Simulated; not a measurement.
# Ca3HfI: one candidate of a structure search, part 2 of 2

Aim: relax a trial structure of Ca3HfI and see where it ends.

DFT PBE, scalar-relativistic, plane waves, PAW.

## (4) Full relaxation

The end of the coarse run is made exact in the group found at a tolerance of 0.06 Å and reduced to its primitive cell.

File input.yaml:

```yaml
crystal:
  lattice:
    - [5.7658411672, 0.0, 0.0]
    - [0.0, 5.7658411672, 0.0]
    - [0.0, 0.0, 5.7658411672]
  atoms:
    - { symbol: Ca, position: [0.0, 0.5, 0.5] }
    - { symbol: Ca, position: [0.5, 0.5, 0.0] }
    - { symbol: Ca, position: [0.5, 0.0, 0.5] }
    - { symbol: Hf, position: [0.0, 0.0, 0.0] }
    - { symbol: I, position: [0.5, 0.5, 0.5] }
basis:
  ecutwfc: 420
kpoints:
  mp_grid: { grid: [8, 8, 8] }
hamiltonian:
  xc: pbe
scf:
  occupations: { method: gaussian, width: 0.1 }
output:
  forces: true
  stress: true
  eigenvalues: true
relax:
  adjacent_minimum: "off"
  f_tol: 0.01
  max_steps: 80
  cell: { stress_tol: 0.05 }
```

On the command line:

```sh
dft run input.yaml --threads 1 --pin off --max-ram 2048MiB --backend cpu --events-out ev --progress --plain --runs-dir out
```

The log of the run:

```text
Warning: RAYON_NUM_THREADS=1 ignored (pool sized by the plan → 1); use --threads N
Engine: dft, aarch64-unknown-linux-gnu
Pseudopotentials: kind: paw
Pseudopotential: Ca, paw, valence charge 10, recommended cutoff 420 eV (normal), Ca.paw
Pseudopotential: Hf, paw, valence charge 26, recommended cutoff 420 eV (normal), Hf.paw
Pseudopotential: I, paw, valence charge 17, recommended cutoff 420 eV (normal), I.paw
Functional definition: PBE
  parameter kappa = 0.804
  parameter beta = 0.06672455060314922
  exchange = pbe_x(kappa = kappa, mu = beta*pi^2/3)
  correlation = pbe_c(beta = beta)
Crystal: 5 atoms, lattice volume = 191.685 Å³
Basis set: ecut = 420 eV, 3743 PW (Γ), exchange–correlation on 80×80×80 points (8 copies of the dense FFT grid, shifted against one another)
Bands: 44, of which v1, the nominal top of the filled ones, is band 37 counted from 1 (36 counted from 0)
Symmetry: 48 space group operations
Space group: Pm-3m (ITA 221), of the structure as read, at distance tolerance 5.8e-5 Å
k-points: 35 of 512
Non-local potential: Ca, projectors of the file, l = 0: 3, l = 1: 2, l = 2: 2
Non-local potential: Hf, projectors of the file, l = 0: 3, l = 1: 2, l = 2: 2, l = 3: 3
Non-local potential: I, projectors of the file, l = 0: 2, l = 1: 2, l = 2: 2, l = 3: 2
PAW form: soft (Blöchl's): semilocal exchange-correlation on the pseudo side does not see the compensation charge
PAW one-centre angular grid: Ca, 110 points (default); XC on 64 Gauss nodes
PAW one-centre angular grid: Hf, 590 points (default); XC on 64 Gauss nodes
PAW one-centre angular grid: I, 590 points (default); XC on 64 Gauss nodes
Initial density: superposition of atomic densities (neutral atoms: chi_scale 0, normalization atom), corrected by the library's trained network
Initial wavefunctions: pseudopotential atomic-orbital guess
Functional: x = pbe(κ = 0.804, μ = 0.2195149727645171), c = pbe(β = 0.06672455060314922)
SCF iter   1: F=—  HF=-28682.214667 eV  |F-HF|=—  |Δ(HF+E_count)|=         —  Δρ=2.82e-3  dr2=3.43e-2  ethr=1.77e-3  ⟨swp⟩=12.1  Hψ=7584  notcnv=0
preconditioner: auto → Kerker (q_TF=auto, 2.323 Å⁻¹)  [metal: Δε(μ)=0.003 eV  Ē_g=9.053 eV  σ=0.100 eV  W_gap=0.02  n_scr=32 (ndim 8)  ℏωp=14.4 eV  f_vac=0.000  D(μ)=17.03/eV (n_scr^D=202)]
SCF iter   2: F=—  HF=-28682.215306 eV  |F-HF|=—  |Δ(HF+E_count)|=   6.39e-4  Δρ=1.86e-3  dr2=1.62e-2  ethr=4.69e-5  ⟨swp⟩=2.1  Hψ=2842  notcnv=0
SCF iter   3: F=—  HF=-28682.214324 eV  |F-HF|=—  |Δ(HF+E_count)|=   9.83e-4  Δρ=1.05e-3  dr2=9.70e-3  ethr=2.22e-5  ⟨swp⟩=2.1  Hψ=1971  notcnv=0  defer=5
SCF iter   4: F=—  HF=-28682.213324 eV  |F-HF|=—  |Δ(HF+E_count)|=   1.00e-3  Δρ=6.63e-4  dr2=3.74e-3  ethr=1.33e-5  ⟨swp⟩=1.6  Hψ=1541  notcnv=0  defer=5
SCF iter   5: F=—  HF=-28682.212900 eV  |F-HF|=—  |Δ(HF+E_count)|=   4.24e-4  Δρ=3.57e-4  dr2=9.24e-4  ethr=5.12e-6  ⟨swp⟩=2.0  Hψ=1731  notcnv=0  defer=5
SCF iter   6: F=—  HF=-28682.212873 eV  |F-HF|=—  |Δ(HF+E_count)|=   2.72e-5  Δρ=1.03e-4  dr2=3.75e-5  ethr=1.27e-6  ⟨swp⟩=2.0  Hψ=2035  notcnv=0  defer=5
SCF iter   7: F=—  HF=-28682.212845 eV  |F-HF|=—  |Δ(HF+E_count)|=   2.78e-5  Δρ=6.51e-5  dr2=2.92e-5  ethr=5.14e-8  ⟨swp⟩=2.1  Hψ=2845  notcnv=0  defer=13
SCF iter   8: F=—  HF=-28682.212948 eV  |F-HF|=—  |Δ(HF+E_count)|=   1.03e-4  Δρ=1.34e-5  dr2=1.16e-6  ethr=4.01e-8  ⟨swp⟩=2.0  Hψ=1786  notcnv=0  defer=13
SCF iter   9: F=—  HF=-28682.212948 eV  |F-HF|=—  |Δ(HF+E_count)|=   2.04e-8  Δρ=5.41e-6  dr2=2.74e-7  ethr=1.59e-9  ⟨swp⟩=2.1  Hψ=1866  notcnv=0  defer=13
SCF iter  10: F=-28682.212948 eV  HF=-28682.212948 eV  |F-HF|=3.45e-9  |Δ(HF+E_count)|=   3.53e-8  Δρ=7.12e-7  dr2=3.24e-9  ethr=1.37e-10  ⟨swp⟩=12.9  Hψ=7088  notcnv=0
SCF 1 converged in 10 iterations: F = -28682.212948 eV  dr2 = 3.24e-9
relax step   1: F+E_penalty+E_count = -28682.21294756 eV  Δ(F+E_penalty+E_count) = +0.000e0 eV  max|allowed force component| = 1.095e-28 eV/Å  Δτ_max = 0.0000 Å  P = +0.411 GPa  Ω = 191.685 Å³  (10 SCF iters, dr2 threshold 1.00e-7 eV, accepted)
Crystal: 5 atoms, lattice volume = 193.757 Å³
Basis set: ecut = 420 eV, 3791 PW (Γ), exchange–correlation on 80×80×80 points (8 copies of the dense FFT grid, shifted against one another)
Initial density: handed on by an earlier stage of this run
Initial wavefunctions: those handed on with the density
iter 1 solved again at ethr=1.21e-6 eV; its pass at ethr=3.10e-3 eV (dr2=8.83e-4 eV) is discarded
SCF iter   1: F=—  HF=-28682.216622 eV  |F-HF|=—  |Δ(HF+E_count)|=         —  Δρ=4.98e-4  dr2=1.22e-3  ethr=1.21e-6  ⟨swp⟩=2.9  Hψ=8230  notcnv=0
preconditioner: auto → Kerker (q_TF=auto, 2.319 Å⁻¹)  [metal: Δε(μ)=0.006 eV  Ē_g=9.119 eV  σ=0.100 eV  W_gap=0.03  n_scr=32 (ndim 8)  ℏωp=14.4 eV  f_vac=0.000  D(μ)=17.10/eV (n_scr^D=202)]
SCF iter   2: F=—  HF=-28682.216308 eV  |F-HF|=—  |Δ(HF+E_count)|=   3.15e-4  Δρ=2.94e-4  dr2=4.63e-4  ethr=1.21e-6  ⟨swp⟩=2.0  Hψ=2034  notcnv=0
SCF iter   3: F=—  HF=-28682.216138 eV  |F-HF|=—  |Δ(HF+E_count)|=   1.69e-4  Δρ=8.10e-5  dr2=3.75e-5  ethr=6.34e-7  ⟨swp⟩=2.0  Hψ=2110  notcnv=0
SCF iter   4: F=—  HF=-28682.216231 eV  |F-HF|=—  |Δ(HF+E_count)|=   9.24e-5  Δρ=4.79e-5  dr2=1.65e-5  ethr=5.14e-8  ⟨swp⟩=2.2  Hψ=2513  notcnv=0
SCF iter   5: F=—  HF=-28682.216228 eV  |F-HF|=—  |Δ(HF+E_count)|=   2.38e-6  Δρ=2.53e-5  dr2=2.21e-6  ethr=2.26e-8  ⟨swp⟩=2.0  Hψ=2534  notcnv=0
SCF iter   6: F=—  HF=-28682.216228 eV  |F-HF|=—  |Δ(HF+E_count)|=   7.12e-7  Δρ=8.99e-6  dr2=4.22e-7  ethr=3.03e-9  ⟨swp⟩=2.0  Hψ=2848  notcnv=0
SCF iter   7: F=-28682.216228 eV  HF=-28682.216228 eV  |F-HF|=3.38e-8  |Δ(HF+E_count)|=   7.65e-8  Δρ=2.96e-6  dr2=6.24e-8  ethr=5.78e-10  ⟨swp⟩=6.8  Hψ=6526  notcnv=0
SCF 2 converged in 7 iterations: F = -28682.216228 eV  dr2 = 6.24e-8
relax step   2: F+E_penalty+E_count = -28682.21622753 eV  Δ(F+E_penalty+E_count) = -3.280e-3 eV  max|allowed force component| = 6.179e-30 eV/Å  Δτ_max = 0.0000 Å  P = +0.121 GPa  Ω = 193.757 Å³  energy of the carried Pulay correction = -1.379e-4 eV  (7 SCF iters, dr2 threshold 4.22e-7 eV, accepted)
Crystal: 5 atoms, lattice volume = 194.631 Å³
iter 1 solved again at ethr=2.13e-7 eV; its pass at ethr=3.10e-3 eV (dr2=1.55e-4 eV) is discarded
SCF iter   1: F=—  HF=-28682.216514 eV  |F-HF|=—  |Δ(HF+E_count)|=         —  Δρ=2.08e-4  dr2=2.15e-4  ethr=2.13e-7  ⟨swp⟩=2.9  Hψ=8202  notcnv=0
preconditioner: auto → Kerker (q_TF=auto, 2.317 Å⁻¹)  [metal: Δε(μ)=0.006 eV  Ē_g=9.114 eV  σ=0.100 eV  W_gap=0.03  n_scr=32 (ndim 8)  ℏωp=14.3 eV  f_vac=0.000  D(μ)=17.16/eV (n_scr^D=202)]
SCF iter   2: F=—  HF=-28682.216461 eV  |F-HF|=—  |Δ(HF+E_count)|=   5.35e-5  Δρ=1.23e-4  dr2=8.29e-5  ethr=2.13e-7  ⟨swp⟩=2.0  Hψ=2029  notcnv=0
SCF iter   3: F=—  HF=-28682.216514 eV  |F-HF|=—  |Δ(HF+E_count)|=   5.31e-5  Δρ=3.36e-5  dr2=6.55e-6  ethr=1.14e-7  ⟨swp⟩=2.1  Hψ=2157  notcnv=0
SCF iter   4: F=—  HF=-28682.216508 eV  |F-HF|=—  |Δ(HF+E_count)|=   5.48e-6  Δρ=2.00e-5  dr2=2.96e-6  ethr=8.97e-9  ⟨swp⟩=2.4  Hψ=2396  notcnv=0
SCF iter   5: F=—  HF=-28682.216508 eV  |F-HF|=—  |Δ(HF+E_count)|=   3.95e-7  Δρ=1.07e-5  dr2=4.05e-7  ethr=4.05e-9  ⟨swp⟩=2.0  Hψ=2485  notcnv=0
SCF iter   6: F=—  HF=-28682.216508 eV  |F-HF|=—  |Δ(HF+E_count)|=   1.34e-7  Δρ=3.80e-6  dr2=7.64e-8  ethr=5.55e-10  ⟨swp⟩=2.1  Hψ=2847  notcnv=0
SCF iter   7: F=-28682.216508 eV  HF=-28682.216508 eV  |F-HF|=6.38e-9  |Δ(HF+E_count)|=   1.45e-8  Δρ=1.26e-6  dr2=1.16e-8  ethr=4.98e-11  ⟨swp⟩=6.7  Hψ=6375  notcnv=0
SCF 3 converged in 7 iterations: F = -28682.216508 eV  dr2 = 1.16e-8
relax step   3: F+E_penalty+E_count = -28682.21650757 eV  Δ(F+E_penalty+E_count) = -2.800e-4 eV  max|allowed force component| = 1.039e-29 eV/Å  Δτ_max = 0.0000 Å  P = +0.003 GPa  Ω = 194.631 Å³  energy of the carried Pulay correction = -1.956e-4 eV  (7 SCF iters, dr2 threshold 3.63e-8 eV, accepted)
Initial wavefunctions: pseudopotential atomic-orbital guess (no wavefunctions were taken with the density)
iter 1 solved again at ethr=5.30e-6 eV; its pass at ethr=3.10e-3 eV (dr2=3.87e-3 eV) is discarded
SCF iter   1: F=—  HF=-28682.215835 eV  |F-HF|=—  |Δ(HF+E_count)|=         —  Δρ=2.01e-4  dr2=1.91e-6  ethr=5.30e-6  ⟨swp⟩=3.6  Hψ=10813  notcnv=0
eigensolver tolerance schedule: the retry pair's looser diagonalisation over-reported the residual by 2025.10 of it (diagonalisation noise at an unbounded share of the residual, at the tolerance the schedule requests for it); recorded, not acted on — ethr = c·dr2/N_el stays at c = 1.0e-1
preconditioner: auto → Kerker (q_TF=auto, 2.317 Å⁻¹)  [metal: Δε(μ)=0.006 eV  Ē_g=9.112 eV  σ=0.100 eV  W_gap=0.03  n_scr=32 (ndim 8)  ℏωp=14.3 eV  f_vac=0.000  D(μ)=17.16/eV (n_scr^D=202)]
SCF iter   2: F=—  HF=-28682.216509 eV  |F-HF|=—  |Δ(HF+E_count)|=   6.74e-4  Δρ=1.02e-4  dr2=4.85e-7  ethr=2.62e-9  ⟨swp⟩=3.8  Hψ=4046  notcnv=0
SCF iter   3: F=—  HF=-28682.216684 eV  |F-HF|=—  |Δ(HF+E_count)|=   1.75e-4  Δρ=2.80e-5  dr2=7.92e-8  ethr=6.65e-10  ⟨swp⟩=2.2  Hψ=2340  notcnv=0
SCF iter   4: F=—  HF=-28682.216698 eV  |F-HF|=—  |Δ(HF+E_count)|=   1.41e-5  Δρ=3.81e-6  dr2=3.56e-8  ethr=1.09e-10  ⟨swp⟩=2.0  Hψ=2361  notcnv=0
SCF iter   5: F=—  HF=-28682.216698 eV  |F-HF|=—  |Δ(HF+E_count)|=   1.50e-7  Δρ=6.42e-7  dr2=1.17e-9  ethr=4.87e-11  ⟨swp⟩=2.0  Hψ=2147  notcnv=0
SCF iter   6: F=—  HF=-28682.216698 eV  |F-HF|=—  |Δ(HF+E_count)|=  4.00e-11  Δρ=2.28e-7  dr2=4.43e-10  ethr=1.61e-12  ⟨swp⟩=2.3  Hψ=2846  notcnv=0
SCF iter   7: F=—  HF=-28682.216698 eV  |F-HF|=—  |Δ(HF+E_count)|=  7.64e-11  Δρ=9.19e-8  dr2=6.17e-11  ethr=1.00e-12  ⟨swp⟩=2.1  Hψ=2066  notcnv=0
SCF iter   8: F=-28682.216698 eV  HF=-28682.216698 eV  |F-HF|=0.00e0  |Δ(HF+E_count)|=    0.00e0  Δρ=6.36e-8  dr2=6.29e-12  ethr=1.00e-12  ⟨swp⟩=8.1  Hψ=6699  notcnv=0
SCF 4 converged in 8 iterations: F = -28682.216698 eV  dr2 = 6.29e-12
relax step   4: F+E_penalty+E_count = -28682.21669802 eV  Δ(F+E_penalty+E_count) = -1.905e-4 eV  max|allowed force component| = 1.282e-29 eV/Å  Δτ_max = 0.0000 Å  P = +0.003 GPa  Ω = 194.631 Å³  stress off target by 3.29e-3 GPa  SCF on the basis re-selected at this cell (its energy is not comparable with the rows above)  (8 SCF iters)
basis re-selected at this cell: Δ(F+E_penalty+E_count) = -1.905e-4 eV, ΔP = -0.000 GPa vs the last step (what re-selecting the basis moved, of the pressure what is left beyond the Pulay correction that the steps carried, after the strain that the cell walked since its last selection, with what the two solves' SCF thresholds leave and, on support functions, any second-order correction that the steps lacked; it is no measure of the basis error at this ecutwfc). This SCF's stress stands 3.29e-3 GPa from its target on what of the cell is left free (relax.cell.stress_tol is 5.00e-2 GPa) and its largest allowed force component is 1.28e-29 eV/Å (relax.f_tol is 1.00e-2 eV/Å): within both
SCF converged after 8 iterations
Free energy (F): -28682.216698 eV
Harris-Foulkes:  -28682.216698 eV  (|F-HF|=0.00e0)
Internal energy: -28682.130903 eV  (E = F + TS)
E sigma→0 (E₀):  -28682.173800 eV
Entropy (-TS):   -0.085795 eV (-17.159 meV/atom)
Fermi energy:    7.035113 eV
--- Per-component energies (eV) ---
  E_band       = -1209.092615
  E_kinetic    = 1438.403258
  E_local      = -12181.689051  (includes V_loc(G=0)·N_el)
  E_nonlocal   = -1144.997952
  E_hartree    = 5381.175298
  E_xc         = -833.407935
  E_vxc        = -899.778473  (∫ρ·V_xc dr)
  E_paw        = -14317.013799  (= ΣΔE_a)
  E_vpaw       = 816.619052  (= ΣTr[D̂ρ^β])
  E_aug_tail   = -0.000027  (compensation charges beyond the density's cutoff)
  E_ewald      = -7024.600695
  E_smearing   = -0.085795  (= −TS)
  E_closure    = 0.000000  (closes the sum)
  Σ components = -28682.216698   (vs F -28682.216698, Δ=0.00e0)
--- Forces (eV/Å), atoms counted from 1 ---
  atom   1  Ca    -0.00000000    -0.00000000     0.00000000
  atom   2  Ca    -0.00000000    -0.00000000     0.00000000
  atom   3  Ca    -0.00000000    -0.00000000     0.00000000
  atom   4  Hf     0.00000000     0.00000000     0.00000000
  atom   5  I      0.00000000    -0.00000000    -0.00000000
  max |Σ_I F_I| component: 2.29e-29 eV/Å
--- Stress (GPa, compression-positive) ---
        0.003294       0.000000      -0.000000
        0.000000       0.003294       0.000000
       -0.000000       0.000000       0.003294
  P = ⅓ Tr σ = 0.0033 GPa (0.033 kbar)
--- Band table (eV; the first three rows and the last of 35) ---
  k-point 0: bands = ["-56.5968", "-40.5635", "-40.5635", "-40.5397", "-40.5397", "-40.5397", "-34.7861", "-34.7757", "-34.7757", "-25.1256", "-25.1256", "-25.1256", "-15.9685", "-15.9685", "-15.9685", "-15.7422", "-15.7422", "-15.7422", "-15.7383", "-15.7383", "-15.7383", "-8.6462", "-6.5683", "-6.5683", "-6.5683", "-6.5634", "-6.5634", "-6.5634", "-6.5567", "1.6372", "1.6372", "1.6372", "3.4964", "6.4478", "6.4478", "6.8506", "6.8506", "6.8506", "8.3292", "8.3292", "8.3292", "8.8444", "8.8444", "8.8904"]
  k-point 1: bands = ["-56.5968", "-40.5635", "-40.5635", "-40.5397", "-40.5397", "-40.5397", "-34.7858", "-34.7762", "-34.7757", "-25.1256", "-25.1256", "-25.1256", "-15.9705", "-15.9681", "-15.9681", "-15.7433", "-15.7423", "-15.7423", "-15.7386", "-15.7386", "-15.7384", "-8.6238", "-6.5683", "-6.5683", "-6.5683", "-6.5634", "-6.5634", "-6.5634", "-6.5567", "1.4863", "1.6281", "1.6281", "3.6066", "6.4598", "6.5004", "6.8915", "6.8915", "6.8943", "8.2000", "8.2000", "8.2554", "8.3813", "8.8431", "8.9815"]
  k-point 2: bands = ["-56.5968", "-40.5635", "-40.5634", "-40.5397", "-40.5397", "-40.5397", "-34.7849", "-34.7773", "-34.7757", "-25.1256", "-25.1256", "-25.1256", "-15.9751", "-15.9670", "-15.9670", "-15.7459", "-15.7425", "-15.7425", "-15.7394", "-15.7394", "-15.7386", "-8.5690", "-6.5683", "-6.5683", "-6.5683", "-6.5634", "-6.5634", "-6.5634", "-6.5567", "1.1632", "1.6064", "1.6064", "3.8854", "6.3273", "6.6411", "7.0047", "7.0047", "7.0226", "7.8675", "7.9571", "7.9571", "8.0563", "8.8293", "9.1896"]
  k-point 34: bands = ["-56.5968", "-40.5631", "-40.5631", "-40.5397", "-40.5397", "-40.5397", "-34.7799", "-34.7799", "-34.7799", "-25.1257", "-25.1257", "-25.1257", "-16.1220", "-15.9084", "-15.9084", "-15.7686", "-15.7686", "-15.7686", "-15.7180", "-15.7180", "-15.7180", "-8.1779", "-6.5683", "-6.5683", "-6.5683", "-6.5634", "-6.5634", "-6.5634", "-6.5567", "0.7229", "0.7229", "0.7229", "5.0591", "6.7034", "6.7034", "6.7034", "6.8570", "6.8570", "6.8570", "7.9966", "7.9966", "9.2258", "9.2258", "9.2258"]
--- Relaxed structure (3 steps of the walk, 3 accepted, 1 SCFs on fresh bases) ---
  F+E_penalty+E_count = -28682.21669802 eV   max|allowed force component| = 1.282e-29 eV/Å   (the final SCF, on the basis selected at the relaxed cell)
  cell:  # Å, volume = 194.6309 Å³
    - [5.795228613390962, 6.420393411611225e-34, 1.2839532962581572e-34]
    - [6.420393411611225e-34, 5.795228613390962, 0.0]
    - [1.2839532962581572e-34, 0.0, 5.795228613390962]
  atoms:
    - { symbol: Ca, position: [-2.087650662438177e-37, 0.5, 0.5] }
    - { symbol: Ca, position: [0.5, 0.5, -1.8266943319498015e-37] }
    - { symbol: Ca, position: [0.5, 2.2616215554842706e-37, 0.5] }
    - { symbol: Hf, position: [4.871184890195161e-37, -1.0351267885555942e-36, 1.6527234436073727e-37] }
    - { symbol: I, position: [0.5, 0.5, 0.5] }
```

It took 83 s on 1 thread of Arm Neoverse V2, shared host; peak memory 0.62 GiB.

The steps of the relaxation:

```
step  energy from step 1 (eV/cell)  largest force component (eV/Å)  pressure (GPa)  volume (Å³)
   1                        0.0000                          0.0000            0.41       191.68
   2                       -0.0033                          0.0000            0.12       193.76
   3                       -0.0036                          0.0000            0.00       194.63
   4                       -0.0037                          0.0000            0.00       194.63
```

Step 1 is the start. Step 4 repeats the geometry before it on a plane-wave basis chosen anew for that cell, so its energy need not be comparable with the rows above.

|  | before | after | change |
| --- | --- | --- | --- |
| a (Å) | 5.766 | 5.795 | +0.5 % |
| b (Å) | 5.766 | 5.795 | +0.5 % |
| c (Å) | 5.766 | 5.795 | +0.5 % |
| volume (Å³/atom) | 38.34 | 38.93 | +1.5 % |
| shortest distance (Å) | 2.883 | 2.898 | +0.5 % |
| space group (0.01 Å) | Pm-3m | Pm-3m | same |

Forces and stress were held to the start's 48 operations: a distortion of lower symmetry was not tested.

## (5) Changing settings: n_extra_bands 4, accuracy low, ecutwfc left out

File input.yaml:

```yaml
crystal:
  lattice:
    - [5.7952286134, 0.0, 0.0]
    - [0.0, 5.7952286134, 0.0]
    - [0.0, 0.0, 5.7952286134]
  atoms:
    - { symbol: Ca, position: [0.0, 0.5, 0.5] }
    - { symbol: Ca, position: [0.5, 0.5, 0.0] }
    - { symbol: Ca, position: [0.5, 0.0, 0.5] }
    - { symbol: Hf, position: [0.0, 0.0, 0.0] }
    - { symbol: I, position: [0.5, 0.5, 0.5] }
kpoints:
  mp_grid: { grid: [8, 8, 8] }
hamiltonian:
  xc: pbe
scf:
  occupations: { method: gaussian, width: 0.1 }
  n_extra_bands: 4
output:
  forces: true
  eigenvalues: true
  stress: true
accuracy: low
```

On the command line:

```sh
dft run input.yaml --threads 1 --pin off --max-ram 2048MiB --backend cpu --events-out ev --progress --plain --runs-dir out
```

The log of the run, cut to the lines that bear on the results:

```text
Warning: RAYON_NUM_THREADS=1 ignored (pool sized by the plan → 1); use --threads N
scf.n_extra_bands = 4 over 37 filled bands (N_el = 73.0): the run solves 41 bands
[...]
[... 5 set-up lines as earlier in the session ...]
[...]
Crystal: 5 atoms, lattice volume = 194.631 Å³
Basis set: ecut = 420 eV, 3791 PW (Γ), exchange–correlation on 80×80×80 points (8 copies of the dense FFT grid, shifted against one another)
Bands: 41, of which v1, the nominal top of the filled ones, is band 37 counted from 1 (36 counted from 0)
[... 2 set-up lines as earlier in the session ...]
[...]
SCF iter   9: F=-28682.216698 eV  HF=-28682.216698 eV  |F-HF|=1.61e-8  |Δ(HF+E_count)|=   3.48e-8  Δρ=2.86e-6  dr2=2.15e-8  ethr=1.37e-10  ⟨swp⟩=8.2  Hψ=6534  notcnv=0
[...]
SCF converged after 9 iterations
Free energy (F): -28682.216698 eV
[...]
E sigma→0 (E₀):  -28682.173800 eV
Entropy (-TS):   -0.085795 eV (-17.159 meV/atom)
Fermi energy:    7.035133 eV
[...]
--- Forces (eV/Å), atoms counted from 1 ---
  atom   1  Ca     0.00000000    -0.00000000    -0.00000000
  atom   2  Ca     0.00000000    -0.00000000     0.00000000
  atom   3  Ca     0.00000000    -0.00000000     0.00000000
  atom   4  Hf     0.00000000    -0.00000000    -0.00000000
  atom   5  I      0.00000000    -0.00000000    -0.00000000
[...]
--- Stress (GPa, compression-positive) ---
        0.003370       0.000000       0.000000
        0.000000       0.003370       0.000000
        0.000000       0.000000       0.003370
  P = ⅓ Tr σ = 0.0034 GPa (0.034 kbar)
--- Band table (eV; the first three rows and the last of 35) ---
[...]
```

Wall time 17 s (1 thread of Arm Neoverse V2, shared host); peak memory 0.59 GiB.

| run | ending | energy change | pressure (GPa) | gap (eV) | force (eV/Å) | cycles | time |
| --- | --- | --- | --- | --- | --- | --- | --- |
| step 4 | converged | 0 | 0.0 | 0.00 | 0.00 | - | 83 s |
| variant | converged | 0.0 meV/atom | 0.0 | 0.00 | 0.00 | 9 | 17 s |

The changed input (band count and accuracy level) leaves the energy the same to the digits printed.

## (6) Outcome

This closing draws on all 2 parts. Changes of volume or cell count from the first structure of part 1.

| quantity | value |
| --- | --- |
| symmetry at the end (tolerance 0.05 Å) | space group Pm-3m (No. 221) |
| conventional cell | a = 5.795 Å, b = 5.795 Å, c = 5.795 Å, α = 90.00°, β = 90.00°, γ = 90.00° |
| volume | 38.93 Å³/atom |
| energy over the elements | +0.54 eV/atom |
| gap on the mesh | none (metal) |

In words: The space group Pm-3m (No. 221) is kept, and the volume per atom grows by 62.5 % from the first guess. The formation energy is positive, so the separate elements lie lower. No finished test with a distortion of lower symmetry is shown, so the end may be a saddle point. Spin-orbit coupling is left out for Hf, I. The final runs have no spin polarisation, so no magnetic state was tried and one may lie lower.
